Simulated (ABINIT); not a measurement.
# ZrS (Fm-3m) in ABINIT: single point with LDA

Aim: the single point of ZrS with LDA.

Everything below comes from runs of ABINIT 10.8.3 (patched build). Logs are shortened: lines on timing, memory, paths and dates and some standing lists are left out, and cuts for length are marked. The log counts tension as positive stress, the text compression.

## 1. Starting point

Symmetry: Fm-3m, No. 225, cubic system. Conventional cell: a = 5.250 Å, b = 5.250 Å, c = 5.250 Å, α = 90.00°, β = 90.00°, γ = 90.00°. Zr (site symmetry m-3m) has 6 S at 2.62 Å as nearest neighbours. S (site symmetry m-3m) is surrounded by 6 Zr at 2.62 Å.

## 2. Single point, LDA

Contents of run.abi:

```
pp_dirpath "./"
pseudos "Zr.upf, S.upf"

acell 3.7123106012 3.7123106012 3.7123106012 Angstrom
rprim
     0.0000000000     0.7071067812     0.7071067812
     0.7071067812     0.0000000000     0.7071067812
     0.7071067812     0.7071067812     0.0000000000
ntypat 2
znucl 40 16
natom 2
typat 1 2
xcart
     0.0000000000     0.0000000000     0.0000000000
     4.9605310771     4.9605310771     4.9605310771

ecut 26.0

kptopt 1
ngkpt 7 7 7
nshiftk 1
shiftk 0.0 0.0 0.0

ixc 7

nband 13
occopt 3
tsmear 0.00183747

nstep 100
tolvrs 1.0e-10

iomode 3
prtwf 0
prtden 0
prteig 0
prtebands 0
```

Potentials or basis: PseudoDojo NC SR LDA v0.4.1 standard.

Run with:

```console
$ abinit run.abi > log 2>&1
```

run.abo:

```text
.Version 10.8.3 of ABINIT
 Symmetries : space group Fm -3 m (#225); Bravais cF (face-center cubic)
================================================================================
 Values of the parameters that define the memory need of the present run
     intxc =       0    ionmov =       0      iscf =       7    lmnmax =       6
     lnmax =       6     mgfft =      36  mpssoang =       3    mqgrid =    3001
     natom =       2  nloc_mem =       1    nspden =       1   nspinor =       1
    nsppol =       1      nsym =      48    n1xccc =    2501    ntypat =       2
    occopt =       3   xclevel =       1
       mpw =        1564          nfft =       46656          nkpt =          20
================================================================================
================================================================================

--------------------------------------------------------------------------------
------------- Echo of variables that govern the present computation ------------
--------------------------------------------------------------------------------
 -outvars: echo values of preprocessed input variables --------
            acell      7.0152503306E+00  7.0152503306E+00  7.0152503306E+00 Bohr
              amu      9.12240000E+01  3.20660000E+01
             ecut      2.60000000E+01 Hartree
              ixc           7
         kptrlatt        7    0    0      0    7    0      0    0    7
          kptrlen      4.91067523E+01
            natom           2
            nband          13
            ngfft          36      36      36
             nkpt          20
            nstep         100
             nsym          48
           ntypat           2
           occopt           3
           prtden           0
        prtebands           0
           prteig           0
            prtwf           0
            rprim      0.0000000000E+00  7.0710678120E-01  7.0710678120E-01
                       7.0710678120E-01  0.0000000000E+00  7.0710678120E-01
                       7.0710678120E-01  7.0710678120E-01  0.0000000000E+00
          spgroup         225
           tolvrs      1.00000000E-10
           tsmear      1.83747000E-03 Hartree
            typat      1  2
           xangst      0.0000000000E+00  0.0000000000E+00  0.0000000000E+00
                       2.6250000000E+00  2.6250000000E+00  2.6250000000E+00
            xcart      0.0000000000E+00  0.0000000000E+00  0.0000000000E+00
                       4.9605310806E+00  4.9605310806E+00  4.9605310806E+00
             xred      0.0000000000E+00  0.0000000000E+00  0.0000000000E+00
                       5.0000000000E-01  5.0000000000E-01  5.0000000000E-01
            znucl       40.00000   16.00000

================================================================================

 chkinp: Checking input parameters for consistency.

================================================================================
== DATASET  1 ==================================================================

--- !DatasetInfo
iteration_state: {dtset: 1, }
dimensions: {natom: 2, nkpt: 20, mband: 13, nsppol: 1, nspinor: 1, nspden: 1, mpw: 1564, }
cutoff_energies: {ecut:  26.0, pawecutdg:  -1.0, }
electrons: {nelect:   1.80000000E+01, charge:   0.00000000E+00, occopt:   3.00000000E+00, tsmear:   1.83747000E-03, }
meta: {optdriver: 0, ionmov: 0, optcell: 0, iscf: 7, paral_kgb: 0, }
...

 Exchange-correlation functional for the present dataset will be:
  LDA: Perdew-Wang 92 LSD fit to Ceperley-Alder data - ixc=7
  J.P.Perdew and Y.Wang, PRB 45, 13244 (1992)

 Real(R)+Recip(G) space primitive vectors, cartesian coordinates (Bohr,Bohr^-1):
 R(1)=  0.0000000  4.9605311  4.9605311  G(1)= -0.1007957  0.1007957  0.1007957
 R(2)=  4.9605311  0.0000000  4.9605311  G(2)=  0.1007957 -0.1007957  0.1007957
 R(3)=  4.9605311  4.9605311  0.0000000  G(3)=  0.1007957  0.1007957 -0.1007957
 Unit cell volume ucvol=  2.4412627E+02 bohr^3
 Angles (23,13,12)=  6.00000000E+01  6.00000000E+01  6.00000000E+01 degrees

 getcut: wavevector=  0.0000  0.0000  0.0000  ngfft=  36  36  36
         ecut(hartree)=     26.000   => boxcut(ratio)=   2.23567

 getcut : COMMENT -
  Note that boxcut > 2.2 ; recall that boxcut=Gcut(box)/Gcut(sphere) = 2
  is sufficient for exact treatment of convolution.
  Such a large boxcut is a waste : you could raise ecut
  e.g. ecut=   32.488407 Hartrees makes boxcut=2

--- Pseudopotential description ------------------------------------------------
- pspini: atom type   1  psp file is ./Zr.upf
12 -1012 2 -1 1584                            pspcod,pspxc,lmax,lloc,mmax
     nproj     2     2     2

- pspini: atom type   2  psp file is ./S.upf
12 -1012 2 -1 1132                            pspcod,pspxc,lmax,lloc,mmax
     nproj     2     2     2

   4.95389241E+02                                ecore*ucvol(ha*bohr**3)
--------------------------------------------------------------------------------

================================================================================

--- !BeginCycle
iteration_state: {dtset: 1, }
solver: {iscf: 7, nstep: 100, nline: 4, wfoptalg: 0, }
tolerances: {tolvrs: 1.00E-10, }
...

     iter   Etot(hartree)      deltaE(h)  residm     vres2
 ETOT  1  -61.823155669382    -6.182E+01 8.416E-02 6.899E+01
 ETOT  2  -61.848528414781    -2.537E-02 4.884E-02 4.038E+01
 ETOT  3  -61.856190763620    -7.662E-03 1.358E-03 2.170E-02
 ETOT  4  -61.856199524585    -8.761E-06 4.847E-04 4.447E-04
 ETOT  5  -61.856199632363    -1.078E-07 7.017E-04 8.056E-05
 ETOT  6  -61.856199647514    -1.515E-08 2.005E-04 2.804E-08
 ETOT  7  -61.856199647570    -5.635E-11 4.374E-04 6.142E-09
 ETOT  8  -61.856199647576    -5.883E-12 8.865E-05 1.736E-10
 ETOT  9  -61.856199647576     2.132E-14 2.130E-04 7.525E-12

 At SCF step    9       vres2   =  7.52E-12 < tolvrs=  1.00E-10 =>converged.

 Cartesian components of stress tensor (hartree/bohr^3)
  sigma(1 1)=  3.45913660E-04  sigma(3 2)=  0.00000000E+00
  sigma(2 2)=  3.45913660E-04  sigma(3 1)=  0.00000000E+00
  sigma(3 3)=  3.45913660E-04  sigma(2 1)=  0.00000000E+00

--- !ResultsGS
iteration_state: {dtset: 1, }
comment   : Summary of ground state results
lattice_vectors:
- [  0.0000000,   4.9605311,   4.9605311, ]
- [  4.9605311,   0.0000000,   4.9605311, ]
- [  4.9605311,   4.9605311,   0.0000000, ]
lattice_lengths: [   7.01525,    7.01525,    7.01525, ]
lattice_angles: [ 60.000,  60.000,  60.000, ] # degrees, (23, 13, 12)
lattice_volume:   2.4412627E+02
convergence: {deltae:  2.132E-14, res2:  7.525E-12, residm:  2.130E-04, diffor: null, }
etotal    :  -6.18561996E+01
entropy   :   0.00000000E+00
fermie    :   4.15845650E-01
cartesian_stress_tensor: # hartree/bohr^3
- [  3.45913660E-04,   0.00000000E+00,   0.00000000E+00, ]
- [  0.00000000E+00,   3.45913660E-04,   0.00000000E+00, ]
- [  0.00000000E+00,   0.00000000E+00,   3.45913660E-04, ]
pressure_GPa:  -1.0177E+01
xred      :
- [  0.0000E+00,   0.0000E+00,   0.0000E+00, Zr]
- [  5.0000E-01,   5.0000E-01,   5.0000E-01,  S]
cartesian_forces: # hartree/bohr
- [ -0.00000000E+00,  -0.00000000E+00,  -0.00000000E+00, ]
- [ -0.00000000E+00,  -0.00000000E+00,  -0.00000000E+00, ]
force_length_stats: {min:   0.00000000E+00, max:   0.00000000E+00, mean:   0.00000000E+00, }
...

 Integrated electronic density in atomic spheres:
 ------------------------------------------------
 Atom  Sphere_radius  Integrated_density
    1        2.00000          8.42974100
    2        2.00000          4.03125717
================================================================================

 ----iterations are completed or convergence reached----

 Mean square residual over all n,k,spin=   88.620E-08; max=  21.296E-05
 reduced coordinates (array xred) for    2 atoms
       0.000000000000      0.000000000000      0.000000000000
       0.500000000000      0.500000000000      0.500000000000
 rms dE/dt=  0.0000E+00; max dE/dt=  0.0000E+00; dE/dt below (all hartree)
    1       0.000000000000      0.000000000000      0.000000000000
    2       0.000000000000      0.000000000000      0.000000000000

 cartesian coordinates (angstrom) at end:
    1      0.00000000000000     0.00000000000000     0.00000000000000
    2      2.62500000002917     2.62500000002917     2.62500000002917

 cartesian forces (hartree/bohr) at end:
    1     -0.00000000000000    -0.00000000000000    -0.00000000000000
    2     -0.00000000000000    -0.00000000000000    -0.00000000000000
 frms,max,avg= 0.0000000E+00 0.0000000E+00   0.000E+00  0.000E+00  0.000E+00 h/b

 cartesian forces (eV/Angstrom) at end:
    1     -0.00000000000000    -0.00000000000000    -0.00000000000000
    2     -0.00000000000000    -0.00000000000000    -0.00000000000000
 frms,max,avg= 0.0000000E+00 0.0000000E+00   0.000E+00  0.000E+00  0.000E+00 e/A
 length scales=  7.015250330572  7.015250330572  7.015250330572 bohr
              =  3.712310601200  3.712310601200  3.712310601200 angstroms
 Fermi (or HOMO) energy (hartree) =   0.41585   Average Vxc (hartree)=  -0.43283
 Eigenvalues (hartree) for nkpt=  20  k points:
 kpt#   1, nband= 13, wtk=  0.00292, kpt=  0.0000  0.0000  0.0000 (reduced coord)
  -1.41710   -0.60852   -0.60852   -0.60852   -0.16211    0.28942    0.28942    0.28942
   0.36632    0.36632    0.36632    0.39056    0.39056
      occupation numbers for kpt#   1
   2.00000    2.00000    2.00000    2.00000    2.00000    2.00000    2.00000    2.00000
   2.00000    2.00000    2.00000    2.00000    2.00000
 prteigrs : prtvol=0 or 1, do not print more k-points.

--- !EnergyTerms
iteration_state     : {dtset: 1, }
comment             : Components of total free energy in Hartree
kinetic             :  1.84477303406660E+01
hartree             :  7.81623303642879E+00
xc                  : -1.32400927503817E+01
Ewald energy        : -4.95005823371954E+01
psp_core            :  2.02923362248663E+00
local_psp           : -3.41260619786460E+01
non_local_psp       :  6.71779759150546E+00
internal            : -6.18557424751362E+01
'-kT*entropy'       : -4.57172439695336E-04
total_energy        : -6.18561996475759E+01
total_energy_eV     : -1.68319294031870E+03
band_energy         : -4.78761411658075E+00
...

 Cartesian components of stress tensor (hartree/bohr^3)
  sigma(1 1)=  3.45913660E-04  sigma(3 2)=  0.00000000E+00
  sigma(2 2)=  3.45913660E-04  sigma(3 1)=  0.00000000E+00
  sigma(3 3)=  3.45913660E-04  sigma(2 1)=  0.00000000E+00

-Cartesian components of stress tensor (GPa)         [Pressure= -1.0177E+01 GPa]
- sigma(1 1)=  1.01771312E+01  sigma(3 2)=  0.00000000E+00
- sigma(2 2)=  1.01771312E+01  sigma(3 1)=  0.00000000E+00
- sigma(3 3)=  1.01771312E+01  sigma(2 1)=  0.00000000E+00

== END DATASET(S) ==============================================================
================================================================================

 -outvars: echo values of variables after computation  --------
            acell      7.0152503306E+00  7.0152503306E+00  7.0152503306E+00 Bohr
           etotal     -6.1856199648E+01
            fcart     -0.0000000000E+00 -0.0000000000E+00 -0.0000000000E+00
                      -0.0000000000E+00 -0.0000000000E+00 -0.0000000000E+00
            rprim      0.0000000000E+00  7.0710678120E-01  7.0710678120E-01
                       7.0710678120E-01  0.0000000000E+00  7.0710678120E-01
                       7.0710678120E-01  7.0710678120E-01  0.0000000000E+00
           strten      3.4591366019E-04  3.4591366019E-04  3.4591366019E-04
                       0.0000000000E+00  0.0000000000E+00  0.0000000000E+00
           xangst      0.0000000000E+00  0.0000000000E+00  0.0000000000E+00
                       2.6250000000E+00  2.6250000000E+00  2.6250000000E+00
             xred      0.0000000000E+00  0.0000000000E+00  0.0000000000E+00
                       5.0000000000E-01  5.0000000000E-01  5.0000000000E-01
 Calculation completed.
```

Wall time 15 s (1 thread of Arm Neoverse V1, shared host); peak memory 0.06 GiB.

Results:

```yaml
Free_energy: -1683.1929 eV
Band_gap_on_the_k_mesh: none (metal or under the smearing width)
Valence_electrons_inside_the_program's_atomic_spheres: Zr 8.43; S 4.03
```

Caveat: the cutoff is too short for stress, so the log's stress isn't used.
